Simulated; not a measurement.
**GeN₂H (quartet): correlated methods under varied settings**

What do other methods and options give for GeN₂H (quartet) at this geometry, and how long do they take?

Method: the settings change from run to run; program: unnamed code, Gaussian basis.

36 further runs of the same task are left out: 5 for a known fault of the program, 14 that didn't finish, 17 set aside as unsound or not needed.

## (1) The system

The geometry is a PBE0/def2-TZVP stationary point (not a proven minimum). No spin-orbit coupling is included. The filled d shell of Ge may be among the frozen orbitals whatever the setting's name suggests; the logs give the count.

4 atoms, charge 0, spin multiplicity 4.

Atoms are counted from 1 here; the program's logs count them from 0.

Bond lengths: Ge1–N2 1.956 Å, N2–N3 1.244 Å, N2–H4 1.030 Å. Angles: Ge1–N2–N3 132.1°, Ge1–N2–H4 113.3°, N3–N2–H4 114.6°.

## (2) CCSD on UHF/cc-pVDZ

File in.yaml:

```yaml
crystal:
  periodic: [false, false, false]
  atoms:
    - {symbol: Ge, position_ang: [0.000000, -0.021938, 0.687166]}
    - {symbol: N, position_ang: [0.000000, 0.374628, -1.228580]}
    - {symbol: N, position_ang: [0.000000, -0.360400, -2.231759]}
    - {symbol: H, position_ang: [0.000000, 1.383317, -1.436414]}
basis:
  gaussian: {orbitals: cc-pVDZ}
magnetization: {spin_polarized: true, initial_magnetization: 3}
correlation: {method: ccsd, electrons: valence}
scf: {omitted_lower_state_checks: [cluster_reference]}
```

Started as:

```
$ dft run in.yaml --threads 1 --pin off --events-out ev --progress --plain --max-ram 2393MiB
```

The program printed, shortened:

```text
Functional definition: HF
  name "HF"
  cite "Fock, Z. Phys. 61, 126 (1930) doi:10.1007/BF01340294"
  parent pbe
[...]
645 factors; integrals over basis functions are off by at most 1.4e-3 eV
[...]
mean field -59449.77584826 eV, -2184.7389659180 hartree, gradient 2.1e-6 eV, S^2 3.934164; 6 other end points of the search recorded, 0 dependent functions left out
11 core orbitals not correlated: weight in the atoms' cores, before any rotation towards them, 1.000 or more for the frozen orbitals, at most 0.000 for the correlated occupied ones
reference -59449.77584826 eV, -2184.7389659180 hartree; 14, 11 occupied and 35, 38 virtual orbitals, 645 factors
second order -9.48975435 eV of doubles, -0.00000000 eV of singles
cycle   1  -9.90588660 eV  change   -4.2e-1 eV  update   1.0e-1
[...]
cycle  13  -10.54853325 eV  change   -8.9e-6 eV  update   1.7e-5
Total energy: -59460.32438151 eV, -2185.1266173649 hartree
Checks for a lower state left out: cluster_reference
```

It took 9.5 s on 1 thread of Arm Neoverse N1, shared host.

From the report: ⟨S²⟩ of the determinant 3.934 (pure quartet: 3.75); correlation -10.5485 eV; T1 0.029; largest double amplitude 0.10.

## (3) MP2 on UHF/cc-pVDZ

in.yaml, as its differences from that of step 2:

```diff
@@ -10,3 +10,3 @@
 magnetization: {spin_polarized: true, initial_magnetization: 3}
-correlation: {method: ccsd, electrons: valence}
-scf: {omitted_lower_state_checks: [cluster_reference]}
+correlation: {method: mp2, electrons: outside_noble_gas}
+scf: {lower_state_search: full}
```

The command is unchanged.

The program printed, shortened:

```text
Functional definition: HF
  name "HF"
  cite "Fock, Z. Phys. 61, 126 (1930) doi:10.1007/BF01340294"
  parent pbe
[...]
645 factors; integrals over basis functions are off by at most 1.4e-3 eV
[...]
mean field -59449.77584826 eV, -2184.7389659180 hartree, gradient 2.1e-6 eV, S^2 3.934164; 13 other end points of the search recorded, 0 dependent functions left out
16 core orbitals not correlated: weight in the atoms' cores, before any rotation towards them, 0.997 or more for the frozen orbitals, at most 0.002 for the correlated occupied ones
reference -59449.77584826 eV, -2184.7389659180 hartree; 9, 6 occupied and 35, 38 virtual orbitals, 645 factors
second order -9.02975333 eV of doubles, -0.00000000 eV of singles
Total energy: -59458.80560158 eV, -2185.0708032322 hartree
```

It took 12 s on 1 thread of Arm Neoverse N1, shared host.

From the report: ⟨S²⟩ of the determinant 3.934 (pure quartet: 3.75).

## (4) NEVPT2(13,8)/STO-3G

File in.yaml:

```yaml
crystal:
  periodic: [false, false, false]
  atoms:
    - {symbol: Ge, position_ang: [0.000000, -0.021938, 0.687166]}
    - {symbol: N, position_ang: [0.000000, 0.374628, -1.228580]}
    - {symbol: N, position_ang: [0.000000, -0.360400, -2.231759]}
    - {symbol: H, position_ang: [0.000000, 1.383317, -1.436414]}
basis:
  gaussian: {orbitals: STO-3G}
magnetization: {spin_polarized: false, initial_magnetization: 3}
correlation: {method: sc_nevpt2, electrons: all, active_space: {window: {electrons: 13, orbitals: 8}}}
output: {forces: true}
```

Same command.

The program printed, shortened:

```text
Functional definition: HF
  name "HF"
  cite "Fock, Z. Phys. 61, 126 (1930) doi:10.1007/BF01340294"
  parent pbe
[...]
328 factors; integrals over basis functions are off by at most 3.2e-5 eV
[...]
mean field -58768.23338879 eV, -2159.6927424988 hartree, gradient 2.5e-6 eV, S^2 3.750000; 7 other end points of the search recorded, 0 dependent functions left out
reference -58768.23338879 eV, -2159.6927424988 hartree; 25, 22 occupied and 4, 7 virtual orbitals, 328 factors
state -58768.27960380 eV, -2159.6944408691 hartree
state -58768.27960380 eV, -2159.6944408691 hartree; corrected -58770.51005643 eV, -2159.7764084913 hartree
WARN: 2 active orbitals are nearly empty or full. The corrections depend on them more than the energy does, and are more stable in an active space without them
[...]
Total energy: -58770.51005643 eV, -2159.7764084913 hartree
Atom 0 at     0.000000    -0.021938     0.687166 Å, force    -0.000000     0.551287    -3.417917 eV/Å
Atom 1 at     0.000000     0.374628    -1.228580 Å, force     0.000000     4.908557    12.806741 eV/Å
Atom 2 at     0.000000    -0.360400    -2.231759 Å, force     0.000000    -6.660834    -8.948411 eV/Å
Atom 3 at     0.000000     1.383317    -1.436414 Å, force    -0.000000     1.200990    -0.440414 eV/Å
Dipole moment:    -0.000000     0.345232     0.314599 e Å
```

Wall time 3.3 s (1 thread of Arm Neoverse N1, shared host).

From the report: 30 determinants; active occupations 2.00, 2.00, 2.00, 2.00, 2.00, 1.00, 1.00, 1.00. The report marks this result as in doubt.

## (5) MP2 on UHF/cc-pVDZ

File in.yaml:

```yaml
crystal:
  periodic: [false, false, false]
  atoms:
    - {symbol: Ge, position_ang: [0.000000, -0.021938, 0.687166]}
    - {symbol: N, position_ang: [0.000000, 0.374628, -1.228580]}
    - {symbol: N, position_ang: [0.000000, -0.360400, -2.231759]}
    - {symbol: H, position_ang: [0.000000, 1.383317, -1.436414]}
basis:
  gaussian: {orbitals: cc-pVDZ}
magnetization: {spin_polarized: true, initial_magnetization: 3}
hamiltonian: {pseudopotentials: {relativity: none}}
correlation: {method: mp2, electrons: outside_noble_gas}
accuracy: high
output: {forces: true}
```

The command is unchanged.

The program printed, shortened:

```text
Functional definition: HF
  name "HF"
  cite "Fock, Z. Phys. 61, 126 (1930) doi:10.1007/BF01340294"
  parent pbe
[...]
1277 factors; integrals over basis functions are off by at most 4.4e-9 eV
[...]
mean field -59449.77599274 eV, -2184.7389712276 hartree, gradient 3.0e-8 eV, S^2 3.934164; 6 other end points of the search recorded, 0 dependent functions left out
16 core orbitals not correlated: weight in the atoms' cores, before any rotation towards them, 0.997 or more for the frozen orbitals, at most 0.002 for the correlated occupied ones
reference -59449.77599274 eV, -2184.7389712276 hartree; 9, 6 occupied and 35, 38 virtual orbitals, 1277 factors
second order -9.02975661 eV of doubles, -0.00000000 eV of singles
[...]
Total energy: -59458.80574935 eV, -2185.0708086625 hartree
Atom 0 at     0.000000    -0.021938     0.687166 Å, force     0.000000     0.263122    -1.619189 eV/Å
Atom 1 at     0.000000     0.374628    -1.228580 Å, force     0.000000     1.808240     4.538212 eV/Å
Atom 2 at     0.000000    -0.360400    -2.231759 Å, force    -0.000000    -2.201606    -2.860488 eV/Å
Atom 3 at     0.000000     1.383317    -1.436414 Å, force    -0.000000     0.130244    -0.058535 eV/Å
Dipole moment:     0.000000     0.337236     0.514137 e Å
```

It took 15 s on 1 thread of Arm Neoverse N1, shared host.

From the report: ⟨S²⟩ of the determinant 3.934 (pure quartet: 3.75).

## (6) NEVPT2(11,8)/6-31G

File in.yaml:

```yaml
crystal:
  periodic: [false, false, false]
  atoms:
    - {symbol: Ge, position_ang: [0.000000, -0.021938, 0.687166]}
    - {symbol: N, position_ang: [0.000000, 0.374628, -1.228580]}
    - {symbol: N, position_ang: [0.000000, -0.360400, -2.231759]}
    - {symbol: H, position_ang: [0.000000, 1.383317, -1.436414]}
basis:
  gaussian: {orbitals: 6-31G}
magnetization: {spin_polarized: false, initial_magnetization: 3}
correlation: {method: sc_nevpt2, electrons: outside_noble_gas, active_space: {window: {electrons: 11, orbitals: 8}}}
accuracy: high
```

The command is unchanged.

The program printed, shortened:

```text
Functional definition: HF
  name "HF"
  cite "Fock, Z. Phys. 61, 126 (1930) doi:10.1007/BF01340294"
  parent pbe
[...]
957 factors; integrals over basis functions are off by at most 3.9e-9 eV
[...]
mean field -59439.72844246 eV, -2184.3697305654 hartree, gradient 2.7e-8 eV, S^2 3.750000; 8 other end points of the search recorded, 0 dependent functions left out
reference -59439.72844246 eV, -2184.3697305654 hartree; 25, 22 occupied and 24, 27 virtual orbitals, 957 factors
state -59440.64869984 eV, -2184.4035494005 hartree
state -59440.64869984 eV, -2184.4035494005 hartree; corrected -59445.75068845 eV, -2184.5910440237 hartree
Total energy: -59445.75068845 eV, -2184.5910440237 hartree
```

Wall time 14 s (1 thread of Arm Neoverse N1, shared host).

From the report: 280 determinants; active occupations 2.00, 2.00, 1.98, 1.90, 1.01, 1.00, 1.00, 0.10.

## (7) CCSD/6-31G

in.yaml, as its differences from that of step 6:

```diff
@@ -10,3 +10,4 @@
 magnetization: {spin_polarized: false, initial_magnetization: 3}
-correlation: {method: sc_nevpt2, electrons: outside_noble_gas, active_space: {window: {electrons: 11, orbitals: 8}}}
-accuracy: high
+hamiltonian: {xc: {name: PBE}}
+correlation: {method: ccsd, electrons: all}
+scf: {lower_state_search: full}
```

Launched as before.

The program printed, shortened:

```text
Functional definition: PBE
  name "PBE"
  cite "Perdew, Burke & Ernzerhof, Phys. Rev. Lett. 77, 3865 (1996) doi:10.1103/PhysRevLett.77.3865"
  parent pbe
[...]
551 factors; integrals over basis functions are off by at most 5.5e-4 eV
[...]
mean field -59488.56560119 eV, -2186.1644630456 hartree, gradient 8.3e-6 eV, S^2 3.750000; 11 other end points of the search recorded, 0 dependent functions left out
[...]
reference -59438.51800680 eV, -2184.3252478755 hartree; 25, 22 occupied and 24, 27 virtual orbitals, 551 factors
second order -13.09474752 eV of doubles, -0.82506826 eV of singles
cycle   1  -12.49984493 eV  change    8.7e-1 eV  update   9.1e-2
[...]
cycle  12  -13.08752443 eV  change    3.6e-5 eV  update   2.5e-5
WARN: these amplitudes may be one of several solutions (largest doubles amplitude 0.09, level shift 1.87 eV)
Total energy: -59451.60553123 eV, -2184.8062055272 hartree
```

Wall time 28 s (1 thread of Arm Neoverse N1, shared host).

From the report: correlation -13.0875 eV; T1 0.017; largest double amplitude 0.09. The orbitals are Kohn-Sham ones, so correlation energy and T1 don't compare with those on Hartree-Fock orbitals. The report flags that the cluster equations may have other roots.

## (8) CCSD on UHF/6-31G

in.yaml, as its differences from that of step 7:

```diff
@@ -9,5 +9,6 @@
   gaussian: {orbitals: 6-31G}
-magnetization: {spin_polarized: false, initial_magnetization: 3}
-hamiltonian: {xc: {name: PBE}}
-correlation: {method: ccsd, electrons: all}
-scf: {lower_state_search: full}
+magnetization: {spin_polarized: true, initial_magnetization: 3}
+hamiltonian: {pseudopotentials: {relativity: scalar}}
+correlation: {method: ccsd, electrons: outside_noble_gas}
+scf: {omitted_lower_state_checks: [cluster_reference]}
+output: {forces: true}
```

Same command.

The program printed, shortened:

```text
Functional definition: HF
  name "HF"
  cite "Fock, Z. Phys. 61, 126 (1930) doi:10.1007/BF01340294"
  parent pbe
[...]
554 factors; integrals over basis functions are off by at most 2.8e-4 eV
[...]
mean field -59914.33392903 eV, -2201.8111604977 hartree, gradient 2.8e-6 eV, S^2 3.836033; 8 other end points of the search recorded, 0 dependent functions left out
16 core orbitals not correlated: weight in the atoms' cores, before any rotation towards them, 0.996 or more for the frozen orbitals, at most 0.003 for the correlated occupied ones
reference -59914.33392903 eV, -2201.8111604977 hartree; 9, 6 occupied and 24, 27 virtual orbitals, 554 factors
second order -5.68825138 eV of doubles, -0.00000000 eV of singles
cycle   1  -5.90418509 eV  change   -2.2e-1 eV  update   9.9e-2
[...]
cycle  18  -6.43563718 eV  change   -4.3e-7 eV  update   2.5e-7
[...]
Total energy: -59920.76956621 eV, -2202.0476658017 hartree
Relativity: scalar
Atom 0 at     0.000000    -0.021938     0.687166 Å, force     0.000000    -0.106905     0.530985 eV/Å
Atom 1 at     0.000000     0.374628    -1.228580 Å, force    -0.000000     1.758058     1.851805 eV/Å
Atom 2 at     0.000000    -0.360400    -2.231759 Å, force     0.000000    -2.018639    -2.499226 eV/Å
Atom 3 at     0.000000     1.383317    -1.436414 Å, force     0.000000     0.367486     0.116436 eV/Å
Dipole moment:     0.000000     0.430477    -0.083986 e Å
Checks for a lower state left out: cluster_reference
```

Wall time 9.5 s (1 thread of Arm Neoverse N1, shared host).

From the report: ⟨S²⟩ of the determinant 3.836 (pure quartet: 3.75); correlation -6.4356 eV; T1 0.047; largest double amplitude 0.10.

## (9) BCCD on UHF/cc-pVDZ

File in.yaml:

```yaml
crystal:
  periodic: [false, false, false]
  atoms:
    - {symbol: Ge, position_ang: [0.000000, -0.021938, 0.687166]}
    - {symbol: N, position_ang: [0.000000, 0.374628, -1.228580]}
    - {symbol: N, position_ang: [0.000000, -0.360400, -2.231759]}
    - {symbol: H, position_ang: [0.000000, 1.383317, -1.436414]}
basis:
  gaussian: {orbitals: cc-pVDZ}
magnetization: {spin_polarized: true, initial_magnetization: 3}
correlation: {method: bccd, electrons: outside_noble_gas}
scf: {lower_state_search: off}
```

Launched as before.

The program printed, shortened:

```text
Functional definition: HF
  name "HF"
  cite "Fock, Z. Phys. 61, 126 (1930) doi:10.1007/BF01340294"
  parent pbe
[...]
645 factors; integrals over basis functions are off by at most 1.4e-3 eV
[...]
mean field -59449.77584826 eV, -2184.7389659180 hartree, gradient 2.1e-6 eV, S^2 3.934164; 0 other end points of the search recorded, 0 dependent functions left out
16 core orbitals not correlated: weight in the atoms' cores, before any rotation towards them, 0.997 or more for the frozen orbitals, at most 0.002 for the correlated occupied ones
reference -59449.77584826 eV, -2184.7389659180 hartree; 9, 6 occupied and 35, 38 virtual orbitals, 645 factors
second order -9.02975333 eV of doubles, -0.00000000 eV of singles
cycle   1  -9.53824321 eV  change   -5.1e-1 eV  update   1.0e-1
[...]
cycle  14  -10.05999576 eV  change   -4.1e-6 eV  update   1.7e-5
Total energy: -59459.83584402 eV, -2185.1086639433 hartree
Checks for a lower state left out: stability, starts, cluster_reference, orbital_swaps, neighbouring_geometries, increment
```

Run time: 4.3 s. Hardware: 1 thread of Arm Neoverse N1, shared host.

From the report: ⟨S²⟩ of the determinant 3.934 (pure quartet: 3.75); correlation -10.0600 eV; largest double amplitude 0.09.

## (10) BCCD on UHF/cc-pVDZ

in.yaml, as its differences from that of step 9:

```diff
@@ -11,2 +11,2 @@
 correlation: {method: bccd, electrons: outside_noble_gas}
-scf: {lower_state_search: off}
+output: {forces: true}
```

The command is unchanged.

The program printed, shortened:

```text
Functional definition: HF
  name "HF"
  cite "Fock, Z. Phys. 61, 126 (1930) doi:10.1007/BF01340294"
  parent pbe
[...]
645 factors; integrals over basis functions are off by at most 1.4e-3 eV
[...]
mean field -59449.77584826 eV, -2184.7389659180 hartree, gradient 2.1e-6 eV, S^2 3.934164; 8 other end points of the search recorded, 0 dependent functions left out
determinant -59449.77584826 eV, -2184.7389659180 hartree, with singles and doubles -59459.85866572 eV, -2185.1095026254 hartree
determinant -59448.72657816 eV, -2184.7004059532 hartree, with singles and doubles -59458.41531235 eV, -2185.0564603675 hartree
determinant -59446.84122221 eV, -2184.6311204000 hartree, with singles and doubles -59457.49133292 eV, -2185.0225047496 hartree
16 core orbitals not correlated: weight in the atoms' cores, before any rotation towards them, 0.997 or more for the frozen orbitals, at most 0.002 for the correlated occupied ones
reference -59449.77584826 eV, -2184.7389659180 hartree; 9, 6 occupied and 35, 38 virtual orbitals, 645 factors
second order -9.02975333 eV of doubles, -0.00000000 eV of singles
cycle   1  -10.04779095 eV  change    3.5e-2 eV  update   1.9e-2
[...]
cycle  16  -10.05998929 eV  change   -1.0e-7 eV  update   3.2e-7
[...]
Total energy: -59459.83583755 eV, -2185.1086637056 hartree
Atom 0 at     0.000000    -0.021938     0.687166 Å, force    -0.000000    -0.148457     0.652476 eV/Å
Atom 1 at     0.000000     0.374628    -1.228580 Å, force     0.000000     0.334459     0.427844 eV/Å
Atom 2 at     0.000000    -0.360400    -2.231759 Å, force    -0.000000    -0.591758    -0.902301 eV/Å
Atom 3 at     0.000000     1.383317    -1.436414 Å, force     0.000000     0.405757    -0.178019 eV/Å
Dipole moment:    -0.000000     0.388196    -0.135893 e Å
```

Run time: 40 s. Hardware: 1 thread of Arm Neoverse N1, shared host; peak memory 0.26 GiB.

From the report: ⟨S²⟩ of the determinant 3.934 (pure quartet: 3.75); correlation -10.0600 eV; largest double amplitude 0.09.

## (11) The runs in one table


```
                             level         correlated  functions  energy (eV)  from UCCSDT(Q) (meV)   time
               CCSD on UHF/cc-pVDZ            valence         60  -59460.3244                        9.5 s
                MP2 on UHF/cc-pVDZ  outside noble gas         60  -59458.8056                1532.5   12 s
             NEVPT2(13,8)/STO-3G †                all         29  -58770.5101                        3.3 s
                MP2 on UHF/cc-pVDZ  outside noble gas         60  -59458.8057                         15 s
                NEVPT2(11,8)/6-31G  outside noble gas         49  -59445.7507                         14 s
    CCSD/6-31G (on PBE orbitals) †                all         49  -59451.6055                         28 s
CCSD on UHF/6-31G (relativity set)  outside noble gas         49  -59920.7696                        9.5 s
               BCCD on UHF/cc-pVDZ  outside noble gas         60  -59459.8358                 502.3  4.3 s
               BCCD on UHF/cc-pVDZ  outside noble gas         60  -59459.8358                 502.3   40 s
```

## (12) What came out

```
quantity                         value
    runs                             9
quickest  NEVPT2(13,8)/STO-3G †, 3.3 s
 slowest     BCCD on UHF/cc-pVDZ, 40 s
```

Total energies in different bases, with other cores or another treatment of relativity can't be set against each other. BCCD on UHF/cc-pVDZ took 12 times as long as NEVPT2(13,8)/STO-3G †; the jobs differ in more than the method. Among the correlated runs with a miss given, it spans +502 to +1533 meV.
